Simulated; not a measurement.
# Li: response to strain

Li is deformed so: zz strain of -1 %. What stress and forces result, by LAPW, PAW and all-electron datasets made for the crystal?

Computed with an electronic-structure code (DFT LDA, scalar-relativistic, unless a step's input says otherwise).

## Step 1: The system as given

It takes space group R-3m (No. 166, trigonal). The conventional cell has a = 3.101 Å, b = 3.101 Å, c = 22.765 Å, α = 90.00°, β = 90.00°, γ = 120.00°. Li (site symmetry -3m) has 12 Li at 3.10 Å as nearest neighbours. Around Li (site symmetry 3m) lie 12 Li at 3.09 to 3.10 Å.

As a file:

```xyz
3
Lattice="1.5505 0.8952 7.5883 -1.5505 0.8952 7.5883 0.0000 -1.7904 7.5883" Properties=species:S:1:pos:R:3 pbc="T T T"
Li    0.0000    0.0000    0.0000
Li    0.0000    0.0000    5.0538
Li    0.0000    0.0000   17.7111
```

Atoms are numbered in the order of the input: Li1, Li2, Li3.

## Step 2: The deformed structure

Space group R-3m before, R-3m after.

## Step 3: LAPW, all electrons

input.yaml

```yaml
crystal:
  lattice:
    - [1.5504989657, 0.8951809952, 7.512417]
    - [-1.5504989657, 0.8951809952, 7.512417]
    - [0.0, -1.7903619905, 7.512417]
  atoms:
    - { symbol: Li, position: [0.0, 0.0, 0.0] }
    - { symbol: Li, position: [0.222, 0.222, 0.222] }
    - { symbol: Li, position: [0.778, 0.778, 0.778] }
kpoints:
  mp_grid: { grid: [12, 12, 12] }
  band_path:
    path:
      - [0.0, 0.0, 0.0]
      - [0.5, 0.5, 0.5]
      - [0.8238672336, 0.1761327664, 0.5]
      - [0.5, -0.1761327664, 0.1761327664]
      - [0.5, 0.0, 0.0]
      - [0.0, 0.0, 0.0]
      - [0.3380663832, -0.3380663832, 0.0]
      - [0.6619336168, 0.0, 0.3380663832]
      - [0.5, 0.0, 0.5]
    npoints: 5
scf:
  occupations: { method: fermi_dirac, width: 0.08 }
hamiltonian:
  xc: lda
  pseudopotentials: { kind: all_electron, lapw: { basis_error: 0.001 } }
output:
  forces: true
  stress: true
  eigenvalues: true
```

Run with:

```
$ dft run input.yaml --threads 1 --pin off --max-ram 4096MiB --backend cpu --events-out ev --progress --plain --runs-dir out
```

Standard output, shortened:

```text
LAPW: plane waves up to 4.154 Å⁻¹, error target 1.0e-3 eV per atom; small_component_spin mean_spin; Li in spheres of 1.535 Å, 3 of its electrons in bands, Dirac shells []
[...]
Pseudopotentials: kind: all_electron
Pseudopotential: Li, LAPW, valence charge 3, Koelling and Harmon's equation, gaussian nucleus
Functional definition: SPW92
[...]
Crystal: 3 atoms, lattice volume = 62.562 Å³
Basis set: ecut = 65.75268148585437 eV, 75 PW (Γ), FFT grids on a1−a3, a2−a3, a3, exchange–correlation at level 2
Bands: 9, of which v1, the nominal top of the filled ones, is band 5 counted from 1 (4 counted from 0)
Symmetry: 12 space group operations
Space group: R-3m (ITA 166), of the structure as read, at distance tolerance 4.0e-5 Å
k-points: 189 of 1728
[...]
SCF iter   1: F=—  HF=-604.939849 eV  |F-HF|=—  |Δ(HF+E_count)|=         —  Δρ=1.63e-3  dr2=2.34e-3  ethr=2.65e-5  ⟨swp⟩=4.4  Hψ=15044  notcnv=0
[...]
the basis was enlarged: its passes take 4.5 MiB over the memory plan, 1 of 1 planned eigensolver slots
[...]
SCF iter   6: F=-604.936556 eV  HF=-604.936556 eV  |F-HF|=3.10e-10  |Δ(HF+E_count)|=   2.83e-8  Δρ=3.73e-7  dr2=1.31e-10  ethr=5.12e-9  ⟨swp⟩=2.0  Hψ=5549  notcnv=0
[...]
NSCF: frozen V_eff on 41 k-points
SCF converged after 6 iterations
Free energy (F): -604.936556 eV
[...]
E sigma→0 (E₀):  -604.921903 eV
Entropy (-TS):   -0.029306 eV (-9.769 meV/atom)
Fermi energy:    0.691382 eV
[...]
--- Forces (eV/Å), atoms counted from 1 ---
  atom   1  Li     0.00000000    -0.00000000    -0.00000000
  atom   2  Li    -0.00000000    -0.00000000     0.00867519
  atom   3  Li     0.00000000     0.00000000    -0.00867519
[...]
--- Stress (GPa, compression-positive) ---
       -1.217638      -0.000000      -0.000000
       -0.000000      -1.217638      -0.000000
       -0.000000      -0.000000      -1.172371
  P = ⅓ Tr σ = -1.2025 GPa (-12.025 kbar)
--- Band table (eV; the first three rows and the last of 189) ---
  k-point 0: bands = ["-44.9814", "-44.9675", "-44.9624", "-2.7614", "-0.8215", "-0.8212", "6.3817", "6.4088", "12.9540"]
[...]
```

Run time: 7.1 s. Hardware: 1 thread of Arm Neoverse V1, shared host; peak memory 0.26 GiB.

Result: pressure -1.20 GPa; no gap; largest force 0.009 eV/Å.

## Step 4: Frozen-core PAW

input.yaml

```yaml
crystal:
  lattice:
    - [1.5504989657, 0.8951809952, 7.512417]
    - [-1.5504989657, 0.8951809952, 7.512417]
    - [0.0, -1.7903619905, 7.512417]
  atoms:
    - { symbol: Li, position: [0.0, 0.0, 0.0] }
    - { symbol: Li, position: [0.222, 0.222, 0.222] }
    - { symbol: Li, position: [0.778, 0.778, 0.778] }
kpoints:
  mp_grid: { grid: [12, 12, 12] }
scf:
  occupations: { method: fermi_dirac, width: 0.08 }
hamiltonian:
  xc: lda
  pseudopotentials: { kind: paw }
output:
  forces: true
  stress: true
  eigenvalues: true
  efg: { contact_densities: true }
```

Run with:

```
$ dft run input.yaml --threads 1 --pin off --max-ram 4096MiB --backend cpu --events-out ev --progress --plain --runs-dir out
```

Standard output, shortened:

```text
[...]
Pseudopotentials: kind: paw
Pseudopotential: Li, paw, valence charge 3, recommended cutoff 420 eV (normal)
[... 1 set-up line as earlier in the session ...]
[...]
Crystal: 3 atoms, lattice volume = 62.562 Å³
Basis set: ecut = 420 eV, 1207 PW (Γ), FFT grids on a1−a3, a2−a3, a3
Bands: 9, of which v1, the nominal top of the filled ones, is band 5 counted from 1 (4 counted from 0)
[... 2 set-up lines as earlier in the session ...]
k-points: 189 of 1728
[...]
SCF iter   1: F=—  HF=-604.934336 eV  |F-HF|=—  |Δ(HF+E_count)|=         —  Δρ=4.35e-3  dr2=3.23e-3  ethr=1.77e-3  ⟨swp⟩=4.0  Hψ=9629  notcnv=0
[...]
SCF iter   6: F=-604.921261 eV  HF=-604.921261 eV  |F-HF|=1.68e-10  |Δ(HF+E_count)|=   1.74e-8  Δρ=5.05e-7  dr2=3.09e-10  ethr=1.11e-9  ⟨swp⟩=3.2  Hψ=4457  notcnv=0
[...]
SCF converged after 6 iterations
[...]
  atom   3  Li    -0.00000000     0.00000000    -0.00865701
[...]
--- Stress (GPa, compression-positive) ---
       -1.227974      -0.000000      -0.000000
       -0.000000      -1.227974      -0.000000
       -0.000000      -0.000000      -1.181824
  P = ⅓ Tr σ = -1.2126 GPa (-12.126 kbar)
--- PAW observables at the nuclei: V_zz in 10²¹ V/m², potentials from the cell's mean, atoms counted from 1 ---
  atom   1  Li V_zz =    +0.007958   η = 0.0000   by run symmetry: allowed
            electrostatic potential = -159.909156 V   contact ρ = 91.644938 e/Å³
  atom   2  Li V_zz =    +0.009192   η = 0.0000   by run symmetry: allowed
            electrostatic potential = -159.920757 V   contact ρ = 91.647423 e/Å³
  atom   3  Li V_zz =    +0.009192   η = 0.0000   by run symmetry: allowed
            electrostatic potential = -159.920757 V   contact ρ = 91.647423 e/Å³
--- Band table (eV; the first three rows and the last of 189) ---
  k-point 0: bands = ["-44.8412", "-44.8272", "-44.8221", "-2.6528", "-0.7131", "-0.7129", "6.4887", "6.5156", "13.0558"]
[...]
```

Run time: 5.2 s. Hardware: 1 thread of Arm Neoverse V1, shared host; peak memory 0.36 GiB.

Result: pressure -1.21 GPa; no gap; largest force 0.009 eV/Å.

## Step 5: All-electron PAW on datasets made for the crystal

Changes to input.yaml since step 4:

```diff
@@ -15,3 +15,3 @@
   xc: lda
-  pseudopotentials: { kind: paw }
+  pseudopotentials: { kind: all_electron, datasets: crystal }
 output:
```

Run with:

```
$ dft run input.yaml --threads 1 --pin off --max-ram 4096MiB --backend cpu --events-out ev --progress --plain --runs-dir out
```

Standard output, shortened:

```text
[...]
[... 1 set-up line as earlier in the session ...]
Pseudopotential: Li, paw, valence charge 1, recommended cutoff 100 eV (normal), Koelling and Harmon's equation, gaussian nucleus
[... 1 set-up line as earlier in the session ...]
[...]
Crystal: 3 atoms, lattice volume = 62.562 Å³
Basis set: ecut = 100 eV, 151 PW (Γ), FFT grids on a1−a3, a2−a3, a3
Bands: 6, of which v1, the nominal top of the filled ones, is band 2 counted from 1 (1 counted from 0)
[... 2 set-up lines as earlier in the session ...]
k-points: 189 of 1728
[...]
SCF iter   1: F=—  HF=-604.937643 eV  |F-HF|=—  |Δ(HF+E_count)|=         —  Δρ=2.23e-3  dr2=4.23e-3  ethr=1.37e-4  ⟨swp⟩=5.8  Hψ=9037  notcnv=0
[...]
SCF iter   6: F=-604.937572 eV  HF=-604.937572 eV  |F-HF|=4.84e-9  |Δ(HF+E_count)|=   1.00e-6  Δρ=2.66e-6  dr2=1.44e-8  ethr=2.10e-6  ⟨swp⟩=2.0  Hψ=1546  notcnv=0
[...]
  atom   2  Li     0.00000000    -0.00000000     0.00860243
  atom   3  Li    -0.00000000     0.00000000    -0.00860243
[...]
--- Stress (GPa, compression-positive) ---
       -1.221807      -0.000000      -0.000000
       -0.000000      -1.221807      -0.000000
       -0.000000      -0.000000      -1.175923
  P = ⅓ Tr σ = -1.2065 GPa (-12.065 kbar)
--- PAW observables at the nuclei: V_zz in 10²¹ V/m², potentials from the cell's mean, atoms counted from 1 ---
  atom   1  Li V_zz =    +0.006366   η = 0.0000   by run symmetry: allowed
            electrostatic potential = -159.550164 V   contact ρ = 91.651947 e/Å³
  atom   2  Li V_zz =    +0.007735   η = 0.0000   by run symmetry: allowed
            electrostatic potential = -159.561211 V   contact ρ = 91.653970 e/Å³
  atom   3  Li V_zz =    +0.007735   η = 0.0000   by run symmetry: allowed
            electrostatic potential = -159.561211 V   contact ρ = 91.653970 e/Å³
--- Band table (eV; the first three rows and the last of 189) ---
  k-point 0: bands = ["-2.7614", "-0.8217", "-0.8214", "6.3804"]
[...]
```

Run time: 5 s. Hardware: 1 thread of Arm Neoverse V1, shared host; peak memory 0.29 GiB.

Read from it: pressure -1.21 GPa; largest force 0.009 eV/Å.

## Step 6: Side by side

Stress (GPa, compression positive):

| method | xx | yy | zz | yz | xz | xy |
| --- | --- | --- | --- | --- | --- | --- |
| LAPW | -1.22 | -1.22 | -1.17 | 0.00 | 0.00 | 0.00 |
| PAW | -1.23 | -1.23 | -1.18 | 0.00 | 0.00 | 0.00 |
| crystal datasets | -1.22 | -1.22 | -1.18 | 0.00 | 0.00 | 0.00 |

Forces (eV/Å):

| atom | LAPW x | LAPW y | LAPW z | PAW x | PAW y | PAW z | crystal datasets x | crystal datasets y | crystal datasets z |
| --- | --- | --- | --- | --- | --- | --- | --- | --- | --- |
| Li1 | 0.000 | 0.000 | 0.000 | 0.000 | 0.000 | 0.000 | 0.000 | 0.000 | 0.000 |
| Li2 | 0.000 | 0.000 | 0.009 | 0.000 | 0.000 | 0.009 | 0.000 | 0.000 | 0.009 |
| Li3 | 0.000 | 0.000 | -0.009 | 0.000 | 0.000 | -0.009 | 0.000 | 0.000 | -0.009 |

| method | pressure (GPa) | largest force (eV/Å) | Vzz Li1 (10²¹ V/m²) | Vzz Li2 (10²¹ V/m²) | SCF cycles, all passes |
| --- | --- | --- | --- | --- | --- |
| LAPW | -1.20 | 0.009 | – | – | 6 |
| PAW | -1.21 | 0.009 | 0.01 | 0.01 | 6 |
| crystal datasets | -1.21 | 0.009 | 0.01 | 0.01 | 6 |

## Step 7: Results

```
                                 quantity                                              value
                                 pressure  LAPW -1.20, PAW -1.21, crystal datasets -1.21 GPa
largest shear or deviatoric stress (LAPW)                                           0.03 GPa
```

The largest part of the stress beyond the pressure is 0.03 GPa in size, in the zz component; the atoms are carried along and not relaxed. No run of the undeformed cell stands beside it, so the pressure holds what the given cell had before the change. PAW: stress within 0.01 GPa of LAPW. Crystal datasets: stress within 0.01 GPa of LAPW.
